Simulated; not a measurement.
# Li2Se: symmetry broken, then relaxed

Aim: for Li2Se, break the symmetry and see whether a relaxation comes back and disturb the structure and relax it again.

Method: DFT PBE, scalar-relativistic, plane waves, PAW.

2 further runs of the same task are left out: 2 set aside as unsound or not needed.

### Step 1. The system as given

It takes space group Fm-3m (No. 225, cubic). The conventional cell has a = 6.005 Å, b = 6.005 Å, c = 6.005 Å, α = 90.00°, β = 90.00°, γ = 90.00°. Li (site symmetry -43m) has 4 Se at 2.60 Å as nearest neighbours. Se (site symmetry m-3m) has 8 Li at 2.60 Å as nearest neighbours.

Coordinates:

```xyz
6
Lattice="0.0000 -3.0025 -3.0025 -3.0025 0.0000 -3.0025 3.0025 3.0025 -6.0050" Properties=species:S:1:pos:R:3 pbc="T T T"
Li    1.5012    1.5012   -4.5038
Li   -1.5012   -1.5012   -4.5038
Li    1.5012    1.5012   -7.5062
Li   -1.5012   -1.5012   -7.5062
Se    0.0000    0.0000   -6.0050
Se    0.0000    0.0000    0.0000
```

It is built from the cell relaxed beforehand with the same method (18.05 Å³/atom).

### Step 2. The reference: the undisturbed cell on the scan's mesh

Input file input.yaml:

```yaml
crystal:
  lattice:
    - [0.0, -3.0025, -3.0025]
    - [-3.0025, 0.0, -3.0025]
    - [3.0025, 3.0025, -6.005]
  atoms:
    - { symbol: Li, position: [0.125, 0.125, 0.625] }
    - { symbol: Li, position: [0.625, 0.625, 0.125] }
    - { symbol: Li, position: [0.375, 0.375, 0.875] }
    - { symbol: Li, position: [0.875, 0.875, 0.375] }
    - { symbol: Se, position: [0.5, 0.5, 0.5] }
    - { symbol: Se, position: [0.0, 0.0, 0.0] }
basis:
  ecutwfc: 420
kpoints:
  mp_grid: { grid: [6, 6, 6] }
hamiltonian:
  xc: pbe
scf:
  occupations: { method: gaussian, width: 0.05 }
output:
  forces: true
  stress: true
  eigenvalues: true
  write_density: true
  write_potential: true
  elf: true
  volumetric_format: npy
```

Started as:

```sh
> dft run input.yaml --threads 1 --pin off --max-ram 2560MiB --backend cpu --events-out ev --progress --plain --runs-dir out
```

Standard output:

```text
Warning: RAYON_NUM_THREADS=1 ignored (pool sized by the plan → 1); use --threads N
Engine: dft, aarch64-unknown-linux-gnu
Pseudopotentials: kind: paw
Pseudopotential: Li, paw, valence charge 3, recommended cutoff 420 eV (normal), Li.paw
Pseudopotential: Se, paw, valence charge 16, recommended cutoff 420 eV (normal), Se.paw
Functional definition: PBE
  parameter kappa = 0.804
  parameter beta = 0.06672455060314922
  exchange = pbe_x(kappa = kappa, mu = beta*pi^2/3)
  correlation = pbe_c(beta = beta)
Crystal: 6 atoms, lattice volume = 108.270 Å³
Basis set: ecut = 420 eV, 2123 PW (Γ), exchange–correlation on 60×60×100 points (8 copies of the dense FFT grid, shifted against one another)
Bands: 28, of which v1, the nominal top of the filled ones, is band 22 counted from 1 (21 counted from 0)
Symmetry: 24 space group operations
Space group: Fm-3m (ITA 225), of the structure as read, at distance tolerance 4.8e-5 Å
k-points: 32 of 216
Non-local potential: Li, projectors of the file, l = 0: 3, l = 1: 2, l = 2: 1
Non-local potential: Se, projectors of the file, l = 0: 2, l = 1: 2, l = 2: 3, l = 3: 1
PAW form: soft (Blöchl's): semilocal exchange-correlation on the pseudo side does not see the compensation charge
PAW one-centre angular grid: Li, 110 points (default); XC on 64 Gauss nodes
PAW one-centre angular grid: Se, 590 points (default); XC on 64 Gauss nodes
Initial density: superposition of atomic densities (neutral atoms: chi_scale 0, normalization atom), corrected by the library's trained network
Initial wavefunctions: pseudopotential atomic-orbital guess
Functional: x = pbe(κ = 0.804, μ = 0.2195149727645171), c = pbe(β = 0.06672455060314922)
SCF iter   1: F=—  HF=-11764.532595 eV  |F-HF|=—  |Δ(HF+E_count)|=         —  Δρ=4.53e-4  dr2=2.30e-4  ethr=1.77e-3  ⟨swp⟩=5.8  Hψ=3594  notcnv=0
preconditioner: auto → Resta (q_TF=auto, 2.348 Å⁻¹)  ε∞=3.1  [insulator: Δε(μ)=2.984 eV  Ē_g=9.827 eV  σ=0.050 eV  W_gap=1.00  n_scr=28 (ndim 8)  ℏωp=14.3 eV  f_vac=0.047  D(μ)=0.00/eV (n_scr^D=0)  ε∞_Penn≈3.1]
SCF iter   2: F=—  HF=-11764.532058 eV  |F-HF|=—  |Δ(HF+E_count)|=   5.37e-4  Δρ=2.91e-4  dr2=1.35e-4  ethr=5.24e-7  ⟨swp⟩=2.2  Hψ=1863  notcnv=0  defer=3
SCF iter   3: F=—  HF=-11764.532015 eV  |F-HF|=—  |Δ(HF+E_count)|=   4.24e-5  Δρ=1.87e-4  dr2=4.88e-5  ethr=3.07e-7  ⟨swp⟩=3.0  Hψ=1558  notcnv=0  defer=3
SCF iter   4: F=—  HF=-11764.531901 eV  |F-HF|=—  |Δ(HF+E_count)|=   1.15e-4  Δρ=8.43e-5  dr2=5.31e-6  ethr=1.11e-7  ⟨swp⟩=2.8  Hψ=1444  notcnv=0  defer=4
SCF iter   5: F=—  HF=-11764.531921 eV  |F-HF|=—  |Δ(HF+E_count)|=   2.03e-5  Δρ=7.66e-5  dr2=8.78e-6  ethr=1.21e-8  ⟨swp⟩=2.0  Hψ=1553  notcnv=0  defer=4
SCF iter   6: F=—  HF=-11764.531918 eV  |F-HF|=—  |Δ(HF+E_count)|=   3.10e-6  Δρ=3.58e-5  dr2=1.98e-6  ethr=1.21e-8  ⟨swp⟩=2.8  Hψ=1440  notcnv=0  defer=4
SCF iter   7: F=—  HF=-11764.531917 eV  |F-HF|=—  |Δ(HF+E_count)|=   8.58e-7  Δρ=1.06e-5  dr2=1.82e-7  ethr=4.50e-9  ⟨swp⟩=3.0  Hψ=1473  notcnv=0  defer=4
SCF iter   8: F=-11764.531917 eV  HF=-11764.531917 eV  |F-HF|=3.55e-9  |Δ(HF+E_count)|=   8.32e-8  Δρ=1.46e-6  dr2=3.59e-9  ethr=2.27e-10  ⟨swp⟩=10.5  Hψ=5841  notcnv=0
SCF 1 converged in 8 iterations: F = -11764.531917 eV  dr2 = 3.59e-9
SCF converged after 8 iterations
Free energy (F): -11764.531917 eV
Harris-Foulkes:  -11764.531917 eV  (|F-HF|=3.55e-9)
Internal energy: -11764.531917 eV  (E = F + TS)
E sigma→0 (E₀):  -11764.531917 eV
Fermi energy:    4.896255 eV
--- Per-component energies (eV) ---
  E_band       = -1180.307676
  E_kinetic    = 328.366100
  E_local      = -6040.502016  (includes V_loc(G=0)·N_el)
  E_nonlocal   = -1325.728194
  E_hartree    = 2862.224488
  E_xc         = -254.237754
  E_vxc        = -255.537347  (∫ρ·V_xc dr)
  E_paw        = -3905.981527  (= ΣΔE_a)
  E_vpaw       = 388.650469  (= ΣTr[D̂ρ^β])
  E_aug_tail   = -0.000870  (compensation charges beyond the density's cutoff)
  E_ewald      = -3428.672144
  E_smearing   = -0.000000  (= −TS)
  E_closure    = -0.000000  (closes the sum)
  Σ components = -11764.531917   (vs F -11764.531917, Δ=0.00e0)
--- Forces (eV/Å), atoms counted from 1 ---
  atom   1  Li    -0.00010067    -0.00010067     0.00010067
  atom   2  Li    -0.00010067    -0.00010067     0.00010067
  atom   3  Li     0.00010067     0.00010067    -0.00010067
  atom   4  Li     0.00010067     0.00010067    -0.00010067
  atom   5  Se     0.00000000     0.00000000    -0.00000000
  atom   6  Se     0.00000000     0.00000000    -0.00000000
  max |Σ_I F_I| component: 1.85e-17 eV/Å
--- Stress (GPa, compression-positive) ---
        0.024247      -0.001607       0.001607
       -0.001607       0.024247       0.001607
        0.001607       0.001607       0.024247
  P = ⅓ Tr σ = 0.0242 GPa (0.242 kbar)
--- Band table (eV; the first three rows and the last of 32) ---
  k-point 0: bands = ["-42.1811", "-42.1801", "-42.1801", "-42.1801", "-42.1800", "-42.1800", "-42.1759", "-42.1759", "-42.1759", "-42.1759", "-41.2931", "-41.2808", "-41.2797", "-41.2693", "-7.9866", "-7.6238", "0.5070", "2.8814", "2.8814", "3.4059", "3.4059", "3.4059", "6.7862", "8.5086", "9.0343", "9.0343", "9.0343", "9.3731"]
  k-point 1: bands = ["-42.1810", "-42.1802", "-42.1801", "-42.1801", "-42.1800", "-42.1800", "-42.1759", "-42.1759", "-42.1759", "-42.1759", "-41.2926", "-41.2835", "-41.2770", "-41.2696", "-7.9647", "-7.6508", "0.6450", "2.9106", "2.9106", "3.0824", "3.3630", "3.3630", "7.0409", "8.4377", "9.1436", "9.1436", "9.1961", "9.4253"]
  k-point 2: bands = ["-42.1808", "-42.1804", "-42.1801", "-42.1801", "-42.1800", "-42.1800", "-42.1759", "-42.1759", "-42.1759", "-42.1759", "-41.2914", "-41.2866", "-41.2743", "-41.2705", "-7.9032", "-7.7224", "1.0426", "2.3860", "2.9938", "2.9938", "3.2531", "3.2531", "7.5168", "8.2373", "9.3958", "9.3958", "9.5402", "9.5402"]
  k-point 31: bands = ["-42.1808", "-42.1808", "-42.1805", "-42.1805", "-42.1800", "-42.1800", "-42.1759", "-42.1759", "-42.1759", "-42.1759", "-41.2801", "-41.2801", "-41.2799", "-41.2799", "-7.5369", "-7.5369", "1.0568", "1.0568", "1.6399", "1.6399", "2.3335", "2.3335", "8.2523", "8.2523", "10.0996", "10.0996", "11.6671", "11.6671"]
```

Run time: 7.7 s. Hardware: 1 thread of Arm Neoverse V1, shared host; peak memory 0.38 GiB.

Density in a lattice plane of the grid's cell (edges 4.25 and 7.35 Å, at 0.000 of the third edge), which holds Se.

Ten even steps from '0' (0.02 e/Å³) to '9' (45.31 e/Å³):
```
32000000000001
00000000000000
00000000000000
00000000000000
00000000000000
00000000000000
00000000000000
00000000000000
00000000000000
00000000000000
00000000000000
00000000000000
00000000000000
00000000000000
00000000000000
00000000000000
00000000000000
00000000000000
31000000000002
94000000000004
```
Columns run along the first of these edges and rows up along the second, over one cell in 14 and 20 even steps from the bottom left corner. Atoms in the plane (fractional): Se at (0.00, 0.00).

ELF in the same plane.

Ten even steps from ' ' (0.01) to '@' (0.81):
```
==++%%@@@@%%==....++@@@@@@##
@@@@@@@@@@%%==..  --##@@@@@@
@@@@@@@@%%##--..  ..--**%%@@
%%%%%%%%**==::        ::++##
............            ....
    ..          ......      
  ..####..    ....::::..    
    ::==..    ..::------..  
              ..::------::..
............................
  ..::------::..            
    ..------::..    ..==::  
      ..::::....    ..####..
        ......          ..  
......            ..........
%%##++::        ::==**%%%%%%
@@@@%%**--..  ..--##%%@@@@@@
@@@@@@@@##--  ..==%%@@@@@@@@
==##@@@@@@++....==%%@@@@%%++
  --%%@@@@##--..--##@@@@%%--
```
Columns run along the first of these edges and rows up along the second, over one cell in 14 and 20 even steps from the bottom left corner. Atoms in the plane (fractional): Se at (0.00, 0.00).

Both are smooth fields of the valence electrons: close to the nuclei they are not physical.

Maxima of ELF outside the ion cores: 0.82 in the shell around Se, 0.9 Å from Se; 0.82 on the Se–Li line, 1.1 Å from Se.

The cell is repeated 2 times, 6 atoms in all. The reference gives a free energy of -11764.5319 eV, pressure 0.02 GPa, largest force 0.000 eV/Å and gap on the mesh 2.98 eV.

### Step 3. Changed: ecutrho_ratio 8, mp_grid.grid [2, 2, 2], lower_state_search standard

Edit input.yaml of step 2 so:

```diff
@@ -14,4 +14,5 @@
   ecutwfc: 420
+  ecutrho_ratio: 8
 kpoints:
-  mp_grid: { grid: [6, 6, 6] }
+  mp_grid: { grid: [2, 2, 2] }
 hamiltonian:
@@ -20,9 +21,6 @@
   occupations: { method: gaussian, width: 0.05 }
+  lower_state_search: standard
 output:
   forces: true
+  eigenvalues: true
   stress: true
-  eigenvalues: true
-  write_density: true
-  write_potential: true
-  elf: true
-  volumetric_format: npy
```

Started as:

```sh
> dft run input.yaml --threads 1 --pin off --max-ram 2560MiB --backend cpu --events-out ev --progress --plain --runs-dir out
```

Standard output:

```text
Warning: RAYON_NUM_THREADS=1 ignored (pool sized by the plan → 1); use --threads N
[... 9 set-up lines as earlier in the session ...]
Crystal: 6 atoms, lattice volume = 108.270 Å³
Basis set: ecut = 420 eV, 2123 PW (Γ), exchange–correlation on 90×90×144 points (8 copies of the dense FFT grid, shifted against one another)
Bands: 28, of which v1, the nominal top of the filled ones, is band 22 counted from 1 (21 counted from 0)
[... 2 set-up lines as earlier in the session ...]
k-points: 4 of 8
[... 8 set-up lines as earlier in the session ...]
SCF iter   1: F=—  HF=-11763.899152 eV  |F-HF|=—  |Δ(HF+E_count)|=         —  Δρ=4.49e-3  dr2=4.18e-2  ethr=1.77e-3  ⟨swp⟩=5.5  Hψ=432  notcnv=0
preconditioner: auto → Resta (q_TF=auto, 2.348 Å⁻¹)  ε∞=3.2  [insulator: Δε(μ)=2.984 eV  Ē_g=9.627 eV  σ=0.050 eV  W_gap=1.00  n_scr=28 (ndim 8)  ℏωp=14.3 eV  f_vac=0.047  D(μ)=0.00/eV (n_scr^D=0)  ε∞_Penn≈3.2]
SCF iter   2: F=—  HF=-11763.890650 eV  |F-HF|=—  |Δ(HF+E_count)|=   8.50e-3  Δρ=1.95e-3  dr2=7.39e-3  ethr=9.50e-5  ⟨swp⟩=2.2  Hψ=189  notcnv=0  defer=5
SCF iter   3: F=—  HF=-11763.890552 eV  |F-HF|=—  |Δ(HF+E_count)|=   9.78e-5  Δρ=8.29e-4  dr2=1.44e-3  ethr=1.68e-5  ⟨swp⟩=2.0  Hψ=155  notcnv=0  defer=2
automatic band count: iteration 3 solves 27 bands in place of 28: the levels show a gap, and the empty bands left out lie too high to hold charge; the band table lists the bands solved (type scf.n_extra_bands for more)
SCF iter   4: F=—  HF=-11763.890863 eV  |F-HF|=—  |Δ(HF+E_count)|=   3.10e-4  Δρ=3.27e-4  dr2=1.69e-4  ethr=3.28e-6  ⟨swp⟩=2.0  Hψ=138  notcnv=0  defer=2
SCF iter   5: F=—  HF=-11763.891045 eV  |F-HF|=—  |Δ(HF+E_count)|=   1.82e-4  Δρ=6.71e-5  dr2=7.98e-6  ethr=3.85e-7  ⟨swp⟩=2.0  Hψ=138  notcnv=0  defer=2
SCF iter   6: F=—  HF=-11763.891055 eV  |F-HF|=—  |Δ(HF+E_count)|=   9.93e-6  Δρ=1.68e-5  dr2=3.92e-7  ethr=1.81e-8  ⟨swp⟩=3.0  Hψ=185  notcnv=0  defer=2
SCF iter   7: F=-11763.891055 eV  HF=-11763.891055 eV  |F-HF|=6.36e-9  |Δ(HF+E_count)|=   3.09e-7  Δρ=2.72e-6  dr2=1.55e-8  ethr=2.27e-10  ⟨swp⟩=6.5  Hψ=438  notcnv=0
SCF 1 converged in 7 iterations: F = -11763.891055 eV  dr2 = 1.55e-8
SCF converged after 7 iterations
Free energy (F): -11763.891055 eV
Harris-Foulkes:  -11763.891055 eV  (|F-HF|=6.36e-9)
Internal energy: -11763.891055 eV  (E = F + TS)
E sigma→0 (E₀):  -11763.891055 eV
Fermi energy:    4.988720 eV
--- Per-component energies (eV) ---
  E_band       = -1173.468662
  E_kinetic    = 330.605052
  E_local      = -6047.376930  (includes V_loc(G=0)·N_el)
  E_nonlocal   = -1326.218382
  E_hartree    = 2868.412547
  E_xc         = -254.895799
  E_vxc        = -256.387752  (∫ρ·V_xc dr)
  E_paw        = -3905.745319  (= ΣΔE_a)
  E_vpaw       = 389.092963  (= ΣTr[D̂ρ^β])
  E_aug_tail   = -0.000080  (compensation charges beyond the density's cutoff)
  E_ewald      = -3428.672144
  E_smearing   = -0.000000  (= −TS)
  E_closure    = -0.000000  (closes the sum)
  Σ components = -11763.891055   (vs F -11763.891055, Δ=0.00e0)
--- Forces (eV/Å), atoms counted from 1 ---
  atom   1  Li    -0.02735400    -0.02735400     0.02735400
  atom   2  Li    -0.02735400    -0.02735400     0.02735400
  atom   3  Li     0.02735400     0.02735400    -0.02735400
  atom   4  Li     0.02735400     0.02735400    -0.02735400
  atom   5  Se     0.00000000    -0.00000000     0.00000000
  atom   6  Se     0.00000000     0.00000000     0.00000000
  max |Σ_I F_I| component: 4.16e-17 eV/Å
--- Stress (GPa, compression-positive) ---
        1.338118      -1.128691       1.128691
       -1.128691       1.338118       1.128691
        1.128691       1.128691       1.338118
  P = ⅓ Tr σ = 1.3381 GPa (13.381 kbar)
--- Band table (eV) ---
  k-point 0: bands = ["-41.9478", "-41.9464", "-41.9379", "-41.9379", "-41.9378", "-41.9378", "-41.9228", "-41.9228", "-41.9228", "-41.9228", "-41.3529", "-41.3407", "-41.3391", "-41.3293", "-7.8435", "-7.4729", "0.5916", "2.9863", "2.9863", "3.5201", "3.5201", "3.5329", "6.8673", "8.5817", "9.0682", "9.0682", "9.0800"]
  k-point 1: bands = ["-41.9471", "-41.9471", "-41.9379", "-41.9379", "-41.9379", "-41.9379", "-41.9228", "-41.9228", "-41.9228", "-41.9228", "-41.3491", "-41.3491", "-41.3318", "-41.3318", "-7.6688", "-7.6688", "1.7486", "1.7486", "3.2254", "3.2254", "3.2254", "3.2254", "8.0150", "8.0150", "9.6148", "9.6148", "9.6148"]
  k-point 2: bands = ["-41.9467", "-41.9467", "-41.9386", "-41.9386", "-41.9379", "-41.9379", "-41.9235", "-41.9235", "-41.9227", "-41.9227", "-41.3429", "-41.3429", "-41.3364", "-41.3364", "-7.4187", "-7.4187", "1.0646", "1.0646", "2.1396", "2.1396", "2.4703", "2.4703", "7.8895", "7.8895", "10.6021", "10.6021", "10.8149"]
  k-point 3: bands = ["-41.9470", "-41.9465", "-41.9385", "-41.9385", "-41.9380", "-41.9378", "-41.9235", "-41.9235", "-41.9227", "-41.9227", "-41.3445", "-41.3407", "-41.3390", "-41.3344", "-7.4734", "-7.3612", "0.5889", "1.2184", "2.0649", "2.0737", "2.9876", "2.9976", "6.4455", "8.5595", "9.4035", "9.4252", "9.6153"]
```

Run time: 1.4 s. Hardware: 1 thread of Arm Neoverse V1, shared host; peak memory 0.4 GiB.

| run | ending | energy change | pressure (GPa) | gap (eV) | force (eV/Å) | cycles | time |
| --- | --- | --- | --- | --- | --- | --- | --- |
| step 2 | converged | 0 | 0.0 | 2.98 | 0.00 | 8 | 7.7 s |
| variant | converged | +106.8 meV/atom | 1.3 | 2.91 | 0.05 | 7 | 1.4 s |

Changing the numerical grids, k-point mesh and search for lower states moves the energy by +106.8 meV/atom, and the pressure goes from 0.0 to 1.3 GPa, the gap on the mesh goes from 2.98 to 2.91 eV and the largest force goes from 0.00 to 0.05 eV/Å. A gap read on a mesh depends on which points the mesh holds, and a coarse mesh shifts the density too.

### Step 4. Breaking the symmetry

A zone-boundary wave of random shape, sigma 0.02 Å. Displacements in the unstrained cell, with the mean shift removed:

| atom | ux (Å) | uy (Å) | uz (Å) |
| --- | --- | --- | --- |
| Li1 | -0.025 | 0.012 | 0.017 |
| Li2 | 0.025 | -0.012 | -0.017 |
| Li3 | 0.006 | -0.028 | 0.028 |
| Li4 | -0.006 | 0.028 | -0.028 |
| Se5 | 0.007 | -0.026 | 0.033 |
| Se6 | -0.007 | 0.026 | -0.033 |

### Step 5. Single point of the disturbed structure

Input file input.yaml:

```yaml
crystal:
  lattice:
    - [0.0, -3.0025, -3.0025]
    - [-3.0025, 0.0, -3.0025]
    - [3.0025, 3.0025, -6.005]
  atoms:
    - { symbol: Li, position: [0.1183799565, 0.1309292207, 0.6225098371] }
    - { symbol: Li, position: [0.6316200435, 0.6190707793, 0.1274901629] }
    - { symbol: Li, position: [0.3800900315, 0.3689539948, 0.87084429] }
    - { symbol: Li, position: [0.8699099685, 0.8810460052, 0.37915571] }
    - { symbol: Se, position: [0.5044531545, 0.4933381103, 0.4956712446] }
    - { symbol: Se, position: [-0.0044531545, 0.0066618897, 0.0043287554] }
basis:
  ecutwfc: 420
kpoints:
  mp_grid: { grid: [6, 6, 6] }
hamiltonian:
  xc: pbe
scf:
  occupations: { method: gaussian, width: 0.05 }
output:
  forces: true
  stress: true
  eigenvalues: true
```

Started as:

```sh
> dft run input.yaml --threads 1 --pin off --max-ram 2560MiB --backend cpu --events-out ev --progress --plain --runs-dir out
```

Standard output (excerpt; [...] marks lines left out):

```text
Warning: RAYON_NUM_THREADS=1 ignored (pool sized by the plan → 1); use --threads N
[...]
[... 4 set-up lines as earlier in the session ...]
[...]
Crystal: 6 atoms, lattice volume = 108.270 Å³
[...]
  atom   3  Li    -0.01405352     0.08156182    -0.09167976
  atom   4  Li     0.03778739    -0.09704081     0.11024501
  atom   5  Se    -0.03089358     0.20234315    -0.18217196
  atom   6  Se     0.02279359    -0.18064687     0.17131256
[...]
--- Stress (GPa, compression-positive) ---
        0.087594      -0.049515       0.044002
       -0.049514       0.092123      -0.058773
        0.044002      -0.058773       0.085167
  P = ⅓ Tr σ = 0.0883 GPa (0.883 kbar)
--- Band table (eV; the first three rows and the last of 112) ---
[... band rows left out ...]
[...]
```

Wall time 29 s (1 thread of Arm Neoverse V1, shared host); peak memory 0.5 GiB.

(Continued in part 2 of 4.)
